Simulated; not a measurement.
# RbFeF4: magnetic order and moments, part 2 of 4

This session on RbFeF4 sets out to make a base run at the listed cell, then find which magnetic order is lowest.

DFT PBE, scalar-relativistic, plane waves, PAW.

**5. Start: ferromagnetic**

The input, input.yaml:

```yaml
crystal:
  lattice:
    - [3.894064785, 0.0, 0.0]
    - [0.0, 3.894064785, 0.0]
    - [0.0, 0.0, 6.37808434]
  atoms:
    - { symbol: Rb, position: [0.0, 0.0, 0.0] }
    - { symbol: Fe, position: [0.5, 0.5, 0.5], spin: 4.0 }
    - { symbol: F, position: [0.5, 0.5, 0.79594812] }
    - { symbol: F, position: [0.5, 0.5, 0.20405188] }
    - { symbol: F, position: [0.5, 0.0, 0.5] }
    - { symbol: F, position: [0.0, 0.5, 0.5] }
basis:
  ecutwfc: 420
kpoints:
  mp_grid: { grid: [10, 10, 6] }
hamiltonian:
  xc: pbe
scf:
  occupations: { method: gaussian, width: 0.1 }
  lower_state_search: "off"
output:
  forces: true
  stress: true
  eigenvalues: true
  populations: true
magnetization:
  spin_polarized: true
```

Command:

```sh
> dft run input.yaml --threads 1 --pin off --max-ram 2560MiB --backend cpu --events-out ev --progress --plain --runs-dir out
```

What it wrote:

```text
Warning: RAYON_NUM_THREADS=1 ignored (pool sized by the plan → 1); use --threads N
Engine: dft, aarch64-unknown-linux-gnu
Pseudopotentials: kind: paw
Pseudopotential: Rb, paw, valence charge 9, recommended cutoff 420 eV (normal), Rb.paw
Pseudopotential: Fe, paw, valence charge 16, recommended cutoff 420 eV (normal), Fe.paw
Pseudopotential: F, paw, valence charge 7, recommended cutoff 420 eV (normal), F.paw
Functional definition: PBE
  parameter kappa = 0.804
  parameter beta = 0.06672455060314922
  exchange = pbe_x(kappa = kappa, mu = beta*pi^2/3)
  correlation = pbe_c(beta = beta)
Crystal: 6 atoms, lattice volume = 96.716 Å³
Basis set: ecut = 420 eV, 1893 PW (Γ), exchange–correlation on 54×54×90 points (8 copies of the dense FFT grid, shifted against one another)
Bands: 35, of which v1, the nominal top of the filled ones, is band 27 counted from 1 (26 counted from 0)
Symmetry: 16 space group operations
Space group: P4/mmm (ITA 123), of the structure as read, at distance tolerance 4.6e-5 Å
Magnetic group: BNS 123.339 (UNI 999), of the structure as read, at distance tolerance 4.6e-5 Å
k-points: 84 of 600
Non-local potential: Rb, projectors of the file, l = 0: 3, l = 1: 2, l = 2: 2
Non-local potential: Fe, projectors of the file, l = 0: 3, l = 1: 2, l = 2: 3, l = 3: 1
Non-local potential: F, projectors of the file, l = 0: 2, l = 1: 2, l = 2: 1
PAW form: soft (Blöchl's): semilocal exchange-correlation on the pseudo side does not see the compensation charge
PAW one-centre angular grid: Rb, 110 points (default); XC on 64 Gauss nodes
PAW one-centre angular grid: Fe, 590 points (default); XC on 64 Gauss nodes
PAW one-centre angular grid: F, 110 points (default); XC on 64 Gauss nodes
Initial density: superposition of atomic densities (chi_scale 0.1, normalization cell, long waves kept (reshape's long-wave potential 0.15 eV rms))
Starting moments: Σ|m| = 4 μB on 1 of 6 sites
Initial wavefunctions: pseudopotential atomic-orbital guess
Functional: x = pbe(κ = 0.804, μ = 0.2195149727645171), c = pbe(β = 0.06672455060314922)
SCF iter   1: F=—  HF=-11000.861240 eV  |F-HF|=—  |Δ(HF+E_count)|=         —  Δρ=3.52e-1 (↑1.31e-1 ↓3.52e-1)  dr2=1.94e2  dr2_m=1.49e1  M=1.143 μB ∫|m|=1.143 μB  β_m=0.30  ethr=3.10e-3  ⟨swp⟩=7.7  Hψ=26338  notcnv=0
preconditioner: auto → Kerker (q_TF=auto, 2.468 Å⁻¹)  [metal: Δε(μ)=0.002 eV  Ē_g=12.958 eV  σ=0.100 eV  W_gap=0.01  n_scr=20 (ndim 8)  ℏωp=24.8 eV  f_vac=0.069  D(μ)=11.54/eV (n_scr^D=152)]
spin=Collinear: Kerker preconditioning applied to the charge; magnetization (m = ρ↑ − ρ↓) channel mixes plain (no charge-response kernel on spin).
SCF iter   2: F=—  HF=-10990.116281 eV  |F-HF|=—  |Δ(HF+E_count)|=    1.07e1  Δρ=1.14e-1 (↑6.71e-2 ↓1.14e-1)  dr2=2.04e1  dr2_m=1.07e0  M=4.942 μB ∫|m|=4.943 μB  β_m=0.30  ethr=3.10e-3  ⟨swp⟩=4.6  Hψ=20151  notcnv=0  defer=353
SCF iter   3: F=—  HF=-10986.160403 eV  |F-HF|=—  |Δ(HF+E_count)|=    3.96e0  Δρ=7.30e-2 (↑3.19e-2 ↓7.30e-2)  dr2=6.92e0  dr2_m=9.82e-1  M=4.999 μB ∫|m|=5.002 μB  β_m=0.30  ethr=3.10e-3  ⟨swp⟩=3.1  Hψ=13322  notcnv=0  defer=444
Mixer restart at iter 3: flushing history
spin-set hold released at iteration 3 (the charge has settled, or the pull on large starting moments outlasts its swing): the magnetisation degrees of freedom join the quasi-Newton model from the next iteration; the mixer history was flushed
SCF iter   4: F=—  HF=-10985.112651 eV  |F-HF|=—  |Δ(HF+E_count)|=    1.05e0  Δρ=3.94e-2 (↑1.86e-2 ↓3.94e-2)  dr2=2.36e0  dr2_m=5.02e-1  M=4.975 μB ∫|m|=4.978 μB  β_m=0.44  ethr=3.10e-3  ⟨swp⟩=2.6  Hψ=12590  notcnv=0  defer=574
SCF iter   5: F=—  HF=-10984.966751 eV  |F-HF|=—  |Δ(HF+E_count)|=   1.46e-1  Δρ=1.34e-2 (↑1.05e-2 ↓1.34e-2)  dr2=9.65e-1  dr2_m=7.72e-2  M=4.973 μB ∫|m|=4.980 μB  β_m=0.68  ethr=3.10e-3  ⟨swp⟩=2.9  Hψ=9771  notcnv=0  defer=565
SCF iter   6: F=—  HF=-10984.727236 eV  |F-HF|=—  |Δ(HF+E_count)|=   2.40e-1  Δρ=4.48e-3 (↑4.48e-3 ↓4.43e-3)  dr2=3.69e-1  dr2_m=9.22e-4  M=4.995 μB ∫|m|=5.014 μB  β_m=0.84  ethr=1.82e-3  ⟨swp⟩=2.8  Hψ=9927  notcnv=0  defer=568
SCF iter   7: F=—  HF=-10984.634725 eV  |F-HF|=—  |Δ(HF+E_count)|=   9.25e-2  Δρ=6.64e-3 (↑4.46e-3 ↓6.64e-3)  dr2=1.70e-1  dr2_m=4.79e-3  M=4.985 μB ∫|m|=5.006 μB  β_m=0.83  ethr=6.96e-4  ⟨swp⟩=3.0  Hψ=10215  notcnv=0  defer=619
SCF iter   8: F=—  HF=-10984.582295 eV  |F-HF|=—  |Δ(HF+E_count)|=   5.24e-2  Δρ=3.91e-3 (↑1.62e-3 ↓3.91e-3)  dr2=3.13e-2  dr2_m=2.84e-3  M=4.961 μB ∫|m|=4.983 μB  β_m=0.91  ethr=3.21e-4  ⟨swp⟩=2.6  Hψ=8886  notcnv=0  defer=648
SCF iter   9: F=—  HF=-10984.580899 eV  |F-HF|=—  |Δ(HF+E_count)|=   1.40e-3  Δρ=4.23e-3 (↑1.65e-3 ↓4.23e-3)  dr2=2.71e-2  dr2_m=2.63e-3  M=4.971 μB ∫|m|=4.994 μB  β_m=0.81  ethr=5.91e-5  ⟨swp⟩=2.2  Hψ=11394  notcnv=0  defer=643
SCF iter  10: F=—  HF=-10984.577806 eV  |F-HF|=—  |Δ(HF+E_count)|=   3.09e-3  Δρ=1.31e-3 (↑5.02e-4 ↓1.31e-3)  dr2=3.89e-3  dr2_m=2.27e-4  M=4.963 μB ∫|m|=4.985 μB  β_m=0.91  ethr=5.12e-5  ⟨swp⟩=2.8  Hψ=8475  notcnv=0  defer=643
SCF iter  11: F=—  HF=-10984.577956 eV  |F-HF|=—  |Δ(HF+E_count)|=   1.49e-4  Δρ=6.41e-4 (↑5.19e-4 ↓6.41e-4)  dr2=7.80e-4  dr2_m=1.25e-4  M=4.955 μB ∫|m|=4.977 μB  β_m=0.80  ethr=7.34e-6  ⟨swp⟩=2.3  Hψ=8806  notcnv=0  defer=643
SCF iter  12: F=—  HF=-10984.577953 eV  |F-HF|=—  |Δ(HF+E_count)|=   2.83e-6  Δρ=2.34e-4 (↑1.06e-4 ↓2.34e-4)  dr2=9.97e-5  dr2_m=1.11e-5  M=4.953 μB ∫|m|=4.975 μB  β_m=0.90  ethr=1.47e-6  ⟨swp⟩=2.1  Hψ=8509  notcnv=0  defer=642
SCF iter  13: F=—  HF=-10984.577958 eV  |F-HF|=—  |Δ(HF+E_count)|=   5.33e-6  Δρ=7.37e-5 (↑5.28e-5 ↓7.37e-5)  dr2=1.58e-5  dr2_m=2.83e-7  M=4.952 μB ∫|m|=4.974 μB  β_m=0.89  ethr=1.88e-7  ⟨swp⟩=2.0  Hψ=8763  notcnv=0  defer=642
SCF iter  14: F=—  HF=-10984.577966 eV  |F-HF|=—  |Δ(HF+E_count)|=   8.09e-6  Δρ=9.35e-5 (↑3.84e-5 ↓9.35e-5)  dr2=1.14e-5  dr2_m=1.36e-6  M=4.953 μB ∫|m|=4.975 μB  β_m=0.79  ethr=2.99e-8  ⟨swp⟩=2.0  Hψ=9434  notcnv=0  defer=642
SCF iter  15: F=—  HF=-10984.577966 eV  |F-HF|=—  |Δ(HF+E_count)|=   5.28e-7  Δρ=2.66e-5 (↑1.82e-5 ↓2.66e-5)  dr2=1.32e-6  dr2_m=1.57e-7  M=4.952 μB ∫|m|=4.975 μB  β_m=0.89  ethr=2.15e-8  ⟨swp⟩=2.2  Hψ=8614  notcnv=0  defer=642
SCF iter  16: F=-10984.577966 eV  HF=-10984.577966 eV  |F-HF|=4.42e-8  |Δ(HF+E_count)|=   5.73e-7  Δρ=7.27e-6 (↑5.14e-6 ↓7.27e-6)  dr2=9.38e-8  dr2_m=5.51e-9  M=4.952 μB ∫|m|=4.974 μB  ethr=1.89e-10  ⟨swp⟩=11.0  Hψ=32898  notcnv=0
SCF 1 converged in 16 iterations: F = -10984.577966 eV  dr2 = 9.38e-8
SCF converged after 16 iterations
Magnetization: 4.9523 μB (28.9761 up, 24.0239 down)
Absolute magnetization: 4.9745 μB (∫|ρ↑−ρ↓|, with the PAW one-centre terms)
Spin contamination: 0.0047 ħ² per cell (⟨S²⟩ above its minimum at these occupations)
Per-site moments (μB) at R_I (Å): [(0.001980315902687138, 1.2563092759142613), (3.8572376582143426, 0.7786276037200819), (0.1464017014732767, 0.7786276037200819), (0.1464017014732763, 0.7786276037200819), (0.1776358948018519, 0.80315086190625), (0.17763589480185046, 0.80315086190625)]
Free energy (F): -10984.577966 eV
Harris-Foulkes:  -10984.577966 eV  (|F-HF|=4.42e-8)
Internal energy: -10984.574185 eV  (E = F + TS)
E sigma→0 (E₀):  -10984.576076 eV
Entropy (-TS):   -0.003781 eV (-0.630 meV/atom)
Fermi energy:    4.370270 eV
--- Per-component energies (eV) ---
  E_band       = -679.631354
  E_kinetic    = 1351.614618
  E_local      = -7327.124012  (includes V_loc(G=0)·N_el)
  E_nonlocal   = 694.267583
  E_hartree    = 2946.093352
  E_xc         = -564.092814
  E_vxc        = -692.878932  (∫ρ·V_xc dr)
  E_paw        = -4786.569120  (= ΣΔE_a)
  E_vpaw       = -597.702795  (= ΣTr[D̂ρ^β])
  E_aug_tail   = 0.009775  (compensation charges beyond the density's cutoff)
  E_ewald      = -3298.773567
  E_smearing   = -0.003781  (= −TS)
  E_closure    = 0.000000  (closes the sum)
  Σ components = -10984.577966   (vs F -10984.577966, Δ=0.00e0)
--- Forces (eV/Å), atoms counted from 1 ---
  atom   1  Rb    -0.00000000     0.00000000     0.00000000
  atom   2  Fe     0.00000000    -0.00000000     0.00000000
  atom   3  F      0.00000000     0.00000000     0.21784812
  atom   4  F      0.00000000     0.00000000    -0.21784812
  atom   5  F      0.00000000     0.00000000     0.00000000
  atom   6  F      0.00000000     0.00000000     0.00000000
  max |Σ_I F_I| component: 1.32e-28 eV/Å
--- Stress (GPa, compression-positive) ---
        3.667174       0.000000       0.000000
        0.000000       3.667174       0.000000
        0.000000       0.000000       3.634776
  P = ⅓ Tr σ = 3.6564 GPa (36.564 kbar)
--- Band table (eV; the first three rows and the last of 168) ---
  k-point 0 ↑: bands = ["-86.8456", "-52.8713", "-52.8713", "-52.7181", "-21.0095", "-19.1622", "-18.6185", "-17.8877", "-17.6856", "-5.0847", "-4.8761", "-4.8761", "-2.0100", "-1.6436", "-1.6436", "-0.6437", "-0.6437", "-0.4844", "-0.0746", "0.5873", "0.6509", "0.6716", "0.6716", "1.2095", "1.2095", "1.3453", "1.9098", "1.9098", "2.5569", "8.5057", "10.8771", "11.6659", "13.3130", "13.9595", "14.6541"]
  k-point 1 ↑: bands = ["-86.8456", "-52.8713", "-52.8713", "-52.7181", "-21.0090", "-19.1622", "-18.6185", "-17.8763", "-17.6990", "-5.0820", "-4.8760", "-4.8760", "-1.9091", "-1.6460", "-1.6460", "-0.6431", "-0.6431", "-0.5398", "-0.0746", "0.5864", "0.6509", "0.6715", "0.6715", "1.1103", "1.2262", "1.2262", "1.8934", "1.8934", "2.7179", "8.7015", "10.9001", "11.5011", "12.8473", "14.5429", "14.6715"]
  k-point 2 ↑: bands = ["-86.8456", "-52.8713", "-52.8713", "-52.7181", "-21.0079", "-19.1621", "-18.6185", "-17.8459", "-17.7335", "-5.0764", "-4.8758", "-4.8758", "-1.6506", "-1.6506", "-1.6472", "-0.7075", "-0.6419", "-0.6419", "-0.0746", "0.5848", "0.6509", "0.6708", "0.6708", "0.7319", "1.2621", "1.2621", "1.8577", "1.8577", "2.9448", "9.2422", "10.8835", "10.9472", "12.5881", "14.7069", "14.7069"]
  k-point 83 ↓: bands = ["-81.8050", "-47.9452", "-47.9452", "-47.8358", "-20.9169", "-18.3366", "-18.3366", "-17.5411", "-17.5208", "-5.3373", "-5.3373", "-4.9993", "-2.7100", "-1.7562", "-1.0545", "-0.4763", "-0.4763", "0.0046", "0.1073", "1.0963", "1.0963", "1.5975", "1.7841", "1.7841", "5.4425", "5.4425", "5.4541", "7.4882", "7.6673", "12.1991", "12.4268", "12.6129", "12.6129", "14.8169", "15.5238"]
--- Löwdin populations: 6 sites ---
  site symbol       q [e]    m [muB]
     0     Rb      8.1534     0.0027
     1     Fe     14.2646     4.0634
     2      F      7.6161     0.1929
     3      F      7.6161     0.1929
     4      F      7.5831     0.2343
     5      F      7.5831     0.2343
  spilling = 0.003465 (of n_electrons = 53.000000)
```

It took 49 s on 1 thread of Arm Neoverse V2, shared host; peak memory 0.61 GiB.

Result: -1830.7627 eV/atom at zero smearing, pressure 3.66 GPa, largest force 0.218 eV/Å and no gap on the mesh. Site moments in spheres: Fe +3.86, F +0.15 (×2), F +0.18 (×2) μB; cell moment 4.95 μB.

[end of part 2 of 4]
